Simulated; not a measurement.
# Al2Cl4F2: single points with varied inputs, part 2 of 2

Gaussian basis; the settings change from run to run. The steps go on from the part before.

## 6. rPW86-PBE/def2-TZVP

This run has D3(BJ) with three-body dispersion, the search for lower states set to full.

in.yaml reads:

```yaml
crystal:
  periodic: [false, false, false]
  atoms:
    - {symbol: F, position_ang: [2.432495, -0.835637, 0.893944]}
    - {symbol: Al, position_ang: [0.876237, -1.186274, 0.534448]}
    - {symbol: Cl, position_ang: [0.098395, -3.089937, 0.771620]}
    - {symbol: Cl, position_ang: [0.430815, -0.368241, -1.523099]}
    - {symbol: Al, position_ang: [-0.876481, 1.186180, -0.535184]}
    - {symbol: F, position_ang: [-2.434251, 0.841559, -0.893920]}
    - {symbol: Cl, position_ang: [-0.092032, 3.087444, -0.769813]}
    - {symbol: Cl, position_ang: [-0.435178, 0.364897, 1.522003]}
basis:
  gaussian: {orbitals: def2-TZVP}
hamiltonian: {xc: {name: rPW86-PBE}, dispersion: d3bjatm}
scf: {lower_state_search: full}
output: {forces: true}
```

On the command line:

```
$ dft run in.yaml --threads 4 --pin off --events-out ev --progress --plain --max-ram 11315MiB
```

What it wrote:

```text
Functional definition: rPW86-PBE
  name "rPW86-PBE"
  cite "Murray, Lee & Langreth, J. Chem. Theory Comput. 5, 2754 (2009) doi:10.1021/ct900365q"
  cite "Perdew, Burke & Ernzerhof, Phys. Rev. Lett. 77, 3865 (1996) doi:10.1103/PhysRevLett.77.3865"
  parent pbe
  exchange = rpw86_x
  correlation = pbe_c
1854 factors; their error is unknown
mean field evaluation 1: about -68792.9350 eV, gradient 6.7e1 eV
mean field evaluation 2: about -68756.3968 eV, gradient 1.7e2 eV
mean field evaluation 4: about -68799.6736 eV, gradient 5.6e0 eV
mean field evaluation 8: about -68799.7215 eV, gradient 1.4e-1 eV
mean field evaluation 16: about -68799.7078 eV, gradient 1.4e-4 eV
mean field -68799.70780770 eV, -2528.3426278161 hartree, gradient 1.9e-5 eV, S^2 0.000000; 0 other end points of the search recorded, 0 dependent functions left out
the calculation of the forces begins
reference -68799.70793770 eV, -2528.3426325935 hartree; 56, 56 occupied and 228, 228 virtual orbitals, 1854 factors
Total energy: -68800.06302086 eV, -2528.3556816590 hartree
Atom 0 at     2.432495    -0.835637     0.893944 Å, force     0.678374     0.135778     0.158999 eV/Å
Atom 1 at     0.876237    -1.186274     0.534448 Å, force    -0.321712    -0.107786    -0.063172 eV/Å
Atom 2 at     0.098395    -3.089937     0.771620 Å, force    -0.125464    -0.341288     0.045844 eV/Å
Atom 3 at     0.430815    -0.368241    -1.523099 Å, force     0.109912    -0.093534    -0.387625 eV/Å
Atom 4 at    -0.876481     1.186180    -0.535184 Å, force     0.320604     0.107089     0.067694 eV/Å
Atom 5 at    -2.434251     0.841559    -0.893920 Å, force    -0.678085    -0.133983    -0.161799 eV/Å
Atom 6 at    -0.092032     3.087444    -0.769813 Å, force     0.126671     0.340842    -0.046665 eV/Å
Atom 7 at    -0.435178     0.364897     1.522003 Å, force    -0.110300     0.092882     0.386724 eV/Å
Dipole moment:    -0.000534    -0.001199    -0.001123 e Å
```

Run time: 13 s. Hardware: 4 threads of Arm Neoverse V1, shared host; peak memory 0.61 GiB.

Largest force 0.710 eV/Å, dipole 0.01 D.

## 7. SPW92/x2c-TZVPPall

This run has charge +1, multiplicity 2, atoms shaken by 0.03 Å.

in.yaml reads:

```yaml
crystal:
  periodic: [false, false, false]
  atoms:
    - {symbol: F, position_ang: [2.411307, -0.816793, 0.900767]}
    - {symbol: Al, position_ang: [0.908150, -1.189142, 0.519823]}
    - {symbol: Cl, position_ang: [0.068632, -3.056784, 0.788670]}
    - {symbol: Cl, position_ang: [0.417101, -0.420331, -1.528541]}
    - {symbol: Al, position_ang: [-0.840923, 1.142469, -0.551111]}
    - {symbol: F, position_ang: [-2.486941, 0.858473, -0.975164]}
    - {symbol: Cl, position_ang: [-0.051119, 3.073112, -0.787737]}
    - {symbol: Cl, position_ang: [-0.423917, 0.378120, 1.514694]}
basis:
  gaussian: {orbitals: x2c-TZVPPall}
total_charge: 1
magnetization: {spin_polarized: true, initial_magnetization: 1}
hamiltonian: {xc: {name: SPW92}}
output: {forces: true}
```

The command is unchanged.

What it wrote:

```text
Functional definition: SPW92
  name "SPW92"
  cite "Dirac, Proc. Camb. Phil. Soc. 26, 376 (1930) doi:10.1017/S0305004100016108"
  cite "Slater, Phys. Rev. 81, 385 (1951) doi:10.1103/PhysRev.81.385"
  cite "Perdew & Wang, Phys. Rev. B 45, 13244 (1992) doi:10.1103/PhysRevB.45.13244"
  exchange = slater_x
  correlation = pw_c
2034 factors; their error is unknown
mean field evaluation 1: about -68641.1449 eV, gradient 6.1e1 eV
mean field evaluation 2: about -68498.8743 eV, gradient 2.0e2 eV
mean field evaluation 4: about -68645.7190 eV, gradient 3.3e1 eV
mean field evaluation 8: about -68651.2122 eV, gradient 1.2e1 eV
mean field evaluation 16: about -68652.7674 eV, gradient 2.4e-1 eV
mean field evaluation 32: about -68652.8034 eV, gradient 2.4e-5 eV
mean field evaluation 64: about -68651.6036 eV, gradient 1.3e1 eV
mean field evaluation 96: about -68652.7644 eV, gradient 2.2e-1 eV
mean field -68652.80338173 eV, -2522.9439897372 hartree, gradient 2.5e-6 eV, S^2 0.750875; 10 other end points of the search recorded, 0 dependent functions left out
the calculation of the forces begins
reference -68652.80342420 eV, -2522.9439912977 hartree; 56, 55 occupied and 258, 259 virtual orbitals, 2034 factors
Total energy: -68652.80342420 eV, -2522.9439912977 hartree
Relativity: scalar
Atom 0 at     2.411307    -0.816793     0.900767 Å, force     0.825573     0.112587     0.192351 eV/Å
Atom 1 at     0.908150    -1.189142     0.519823 Å, force    -0.632549     0.579852    -0.178999 eV/Å
Atom 2 at     0.068632    -3.056784     0.788670 Å, force    -0.241601    -0.476032     0.078300 eV/Å
Atom 3 at     0.417101    -0.420331    -1.528541 Å, force    -0.028840     0.056171     0.051526 eV/Å
Atom 4 at    -0.840923     1.142469    -0.551111 Å, force    -2.186431    -0.633780    -0.415787 eV/Å
Atom 5 at    -2.486941     0.858473    -0.975164 Å, force     2.196837     0.435688     0.563169 eV/Å
Atom 6 at    -0.051119     3.073112    -0.787737 Å, force     0.011795     0.010179     0.013500 eV/Å
Atom 7 at    -0.423917     0.378120     1.514694 Å, force     0.055216    -0.084666    -0.304061 eV/Å
Dipole moment:     0.065184    -0.003743     0.004572 e Å
```

It took 47 s on 4 threads of Arm Neoverse V1, shared host; peak memory 1.5 GiB.

Largest force 2.314 eV/Å, ⟨S²⟩ 0.751.

## 8. B2PLYP/aug-cc-pVDZ

This run has atoms shaken by 0.08 Å, relativity set to none.

in.yaml reads:

```yaml
crystal:
  periodic: [false, false, false]
  atoms:
    - {symbol: F, position_ang: [2.384123, -0.952057, 0.851882]}
    - {symbol: Al, position_ang: [1.033837, -1.317726, 0.662748]}
    - {symbol: Cl, position_ang: [0.095640, -3.091912, 0.897674]}
    - {symbol: Cl, position_ang: [0.387246, -0.296014, -1.463638]}
    - {symbol: Al, position_ang: [-0.866193, 1.161755, -0.286793]}
    - {symbol: F, position_ang: [-2.434549, 0.889416, -1.015986]}
    - {symbol: Cl, position_ang: [-0.008645, 3.022103, -0.766882]}
    - {symbol: Cl, position_ang: [-0.418887, 0.373004, 1.382530]}
basis:
  gaussian: {orbitals: aug-cc-pVDZ}
hamiltonian: {xc: {name: B2PLYP}, pseudopotentials: {relativity: none}}
```

Same command.

What it wrote:

```text
Functional definition: B2PLYP
  name "B2PLYP"
  cite "Grimme, J. Chem. Phys. 124, 034108 (2006) doi:10.1063/1.2148954"
  cite "Becke, Phys. Rev. A 38, 3098 (1988) doi:10.1103/PhysRevA.38.3098"
  cite "Lee, Yang & Parr, Phys. Rev. B 37, 785 (1988) doi:10.1103/PhysRevB.37.785"
  parameter a = 0.53
  parameter c = 0.27
  exchange = (1 - a)*b88_x + a*exact_x
  correlation = (1 - c)*lyp_c + c*(mp2_os + mp2_ss)
2028 factors; integrals over basis functions are off by at most 1.8e-4 eV
mean field evaluation 1: about -68689.1749 eV, gradient 5.3e1 eV
mean field evaluation 2: about -68689.4626 eV, gradient 5.3e1 eV
mean field evaluation 4: about -68694.1239 eV, gradient 4.6e0 eV
mean field evaluation 8: about -68694.1847 eV, gradient 5.5e-1 eV
mean field evaluation 16: about -68694.1853 eV, gradient 1.5e-4 eV
mean field -68694.18527449 eV, -2524.4647462462 hartree, gradient 9.9e-6 eV, S^2 0.000000; 0 other end points of the search recorded, 0 dependent functions left out
32 core orbitals not correlated: weight in the atoms' cores, before any rotation towards them, 0.999 or more for the frozen orbitals, at most 0.001 for the correlated occupied ones
reference -68694.18550182 eV, -2524.4647546006 hartree; 24, 24 occupied and 152, 152 virtual orbitals, 2028 factors
second order -36.62728199 eV of doubles, -0.00000000 eV of singles
Total energy: -68704.07486796 eV, -2524.8281821029 hartree
```

Run time: 14 s. Hardware: 4 threads of Arm Neoverse V1, shared host; peak memory 0.89 GiB.

## 9. PBE0-DH/cc-pVTZ

This run has unrestricted orbitals, atoms shaken by 0.15 Å.

in.yaml reads:

```yaml
crystal:
  periodic: [false, false, false]
  atoms:
    - {symbol: F, position_ang: [2.391277, -0.762496, 0.742181]}
    - {symbol: Al, position_ang: [0.790299, -1.086515, 0.396453]}
    - {symbol: Cl, position_ang: [0.106818, -2.561295, 0.844218]}
    - {symbol: Cl, position_ang: [0.360614, -0.392580, -1.389331]}
    - {symbol: Al, position_ang: [-0.747060, 0.687205, -0.777321]}
    - {symbol: F, position_ang: [-2.607605, 0.913693, -0.951373]}
    - {symbol: Cl, position_ang: [-0.324057, 3.180804, -0.763018]}
    - {symbol: Cl, position_ang: [-0.444878, 0.446253, 1.288839]}
basis:
  gaussian: {orbitals: cc-pVTZ}
magnetization: {spin_polarized: true, initial_magnetization: 0}
hamiltonian: {xc: {name: PBE0-DH}}
output: {forces: true}
```

The command is unchanged.

What it wrote:

```text
Functional definition: PBE0-DH
  name "PBE0-DH"
  cite "Brémond & Adamo, J. Chem. Phys. 135, 024106 (2011) doi:10.1063/1.3604569"
  cite "Perdew, Burke & Ernzerhof, Phys. Rev. Lett. 77, 3865 (1996) doi:10.1103/PhysRevLett.77.3865"
  parameter a = 1/2
  parameter c = 1/8
  exchange = (1 - a)*pbe_x + a*exact_x
  correlation = (1 - c)*pbe_c + c*(mp2_os + mp2_ss)
1605 factors; integrals over basis functions are off by at most 1.2e-3 eV
mean field evaluation 1: about -68684.4514 eV, gradient 3.8e1 eV
mean field evaluation 2: about -68684.7560 eV, gradient 3.8e1 eV
mean field evaluation 4: about -68689.8400 eV, gradient 3.8e0 eV
mean field evaluation 8: about -68689.9083 eV, gradient 5.0e-1 eV
mean field evaluation 16: about -68689.9091 eV, gradient 1.6e-4 eV
mean field -68689.90913522 eV, -2524.3076010265 hartree, gradient 3.7e-6 eV, S^2 0.000000; 0 other end points of the search recorded, 0 dependent functions left out
32 core orbitals not correlated: weight in the atoms' cores, before any rotation towards them, 0.999 or more for the frozen orbitals, at most 0.000 for the correlated occupied ones
reference -68689.90916156 eV, -2524.3076019948 hartree; 24, 24 occupied and 208, 208 virtual orbitals, 1605 factors
second order -46.81858233 eV of doubles, -0.00000000 eV of singles
the calculation of the forces begins
Total energy: -68695.76148435 eV, -2524.5226708905 hartree
Atom 0 at     2.391277    -0.762496     0.742181 Å, force    -0.558808     0.037214    -0.523925 eV/Å
Atom 1 at     0.790299    -1.086515     0.396453 Å, force     9.535232    11.915965     1.771470 eV/Å
Atom 2 at     0.106818    -2.561295     0.844218 Å, force    -6.908536   -15.677871     4.225504 eV/Å
Atom 3 at     0.360614    -0.392580    -1.389331 Å, force    12.773387   -11.757820   -13.756334 eV/Å
Atom 4 at    -0.747060     0.687205    -0.777321 Å, force   -18.364374    18.955438     6.634330 eV/Å
Atom 5 at    -2.607605     0.913693    -0.951373 Å, force     3.877972    -1.305277    -0.023308 eV/Å
Atom 6 at    -0.324057     3.180804    -0.763018 Å, force    -0.018417    -2.797433    -0.377149 eV/Å
Atom 7 at    -0.444878     0.446253     1.288839 Å, force    -0.336457     0.629784     2.049412 eV/Å
Dipole moment:     0.387691    -1.437089    -0.218734 e Å
```

Run time: 58 s. Hardware: 4 threads of Arm Neoverse V1, shared host; peak memory 1.6 GiB.

Largest force 27.213 eV/Å, dipole 7.23 D, ⟨S²⟩ 0.000.

## 10. rPW86-PBE/def2-TZVPD

Set apart from the defaults: atoms shaken by 0.03 Å, finite nuclei, relativity set to none, the search for lower states set to full.

in.yaml reads:

```yaml
crystal:
  periodic: [false, false, false]
  atoms:
    - {symbol: F, position_ang: [2.417583, -0.803353, 0.874242]}
    - {symbol: Al, position_ang: [0.898081, -1.214867, 0.514955]}
    - {symbol: Cl, position_ang: [0.098802, -3.067930, 0.726367]}
    - {symbol: Cl, position_ang: [0.349789, -0.378422, -1.526755]}
    - {symbol: Al, position_ang: [-0.867763, 1.202583, -0.584466]}
    - {symbol: F, position_ang: [-2.428833, 0.843465, -0.879644]}
    - {symbol: Cl, position_ang: [-0.051776, 3.113469, -0.763801]}
    - {symbol: Cl, position_ang: [-0.472823, 0.379931, 1.541064]}
basis:
  gaussian: {orbitals: def2-TZVPD, nuclear_model: gaussian}
hamiltonian: {xc: {name: rPW86-PBE}, pseudopotentials: {relativity: none}}
scf: {lower_state_search: full}
```

Launched as before.

What it wrote:

```text
Functional definition: rPW86-PBE
  name "rPW86-PBE"
  cite "Murray, Lee & Langreth, J. Chem. Theory Comput. 5, 2754 (2009) doi:10.1021/ct900365q"
  cite "Perdew, Burke & Ernzerhof, Phys. Rev. Lett. 77, 3865 (1996) doi:10.1103/PhysRevLett.77.3865"
  parent pbe
  exchange = rpw86_x
  correlation = pbe_c
2042 factors; their error is unknown
mean field evaluation 1: about -68792.7210 eV, gradient 6.8e1 eV
mean field evaluation 2: about -68755.6076 eV, gradient 1.7e2 eV
mean field evaluation 4: about -68799.6173 eV, gradient 5.8e0 eV
mean field evaluation 8: about -68799.6692 eV, gradient 2.1e-1 eV
mean field evaluation 16: about -68799.6542 eV, gradient 8.0e-5 eV
mean field -68799.65420203 eV, -2528.3406578442 hartree, gradient 8.0e-5 eV, S^2 0.000000; 0 other end points of the search recorded, 0 dependent functions left out
reference -68799.65439996 eV, -2528.3406651177 hartree; 56, 56 occupied and 294, 294 virtual orbitals, 2042 factors
Total energy: -68799.65439996 eV, -2528.3406651177 hartree
```

Wall time 17 s (4 threads of Arm Neoverse V1, shared host); peak memory 0.99 GiB.

## 11. All runs side by side

```csv
level,charge,multiplicity,geometry,functions,energy (eV),time
SVWN5/cc-pVTZ,0,1,"relaxed, point charge",264,-68484.181,4.3 s
PBE0/cc-pVTZ,0,1,relaxed,264,-68708.700,13 s
wB97/def2-SVP,0,3,shaken,136,-68696.776,36 s
wB97M-V/cc-pVTZ,0,1,shaken,264,-68732.146,2.5 min
rPW86-PBE/def2-TZVP,0,1,relaxed,284,-68800.063,13 s
SPW92/x2c-TZVPPall,1,2,shaken,314,-68652.803,47 s
B2PLYP/aug-cc-pVDZ,0,1,shaken,208,-68704.075,14 s
PBE0-DH/cc-pVTZ,0,1,shaken,264,-68695.761,58 s
rPW86-PBE/def2-TZVPD,0,1,shaken,350,-68799.654,17 s
```

## 12. Outcome

What follows sums up all 2 parts.

| quantity | value |
| --- | --- |
| runs | 9 |
| quickest | SVWN5/cc-pVTZ, 4.3 s |
| slowest | wB97M-V/cc-pVTZ, 2.5 min |
| spread of total energies, same state and geometry | 91.4 eV |
| dipole, same state and geometry | 0.01 to 0.01 D |

wB97M-V/cc-pVTZ took 35 times as long as SVWN5/cc-pVTZ. The jobs differ in tasks and options as well as level. The totals spread over 91 eV; they can't be compared across methods or bases. At the PBE0-D4/def2-TZVP geometry and in the same state, the sound runs without point charges leave forces up to 0.71 eV/Å (rPW86-PBE/def2-TZVP), against 27.2 eV/Å where the atoms were moved.
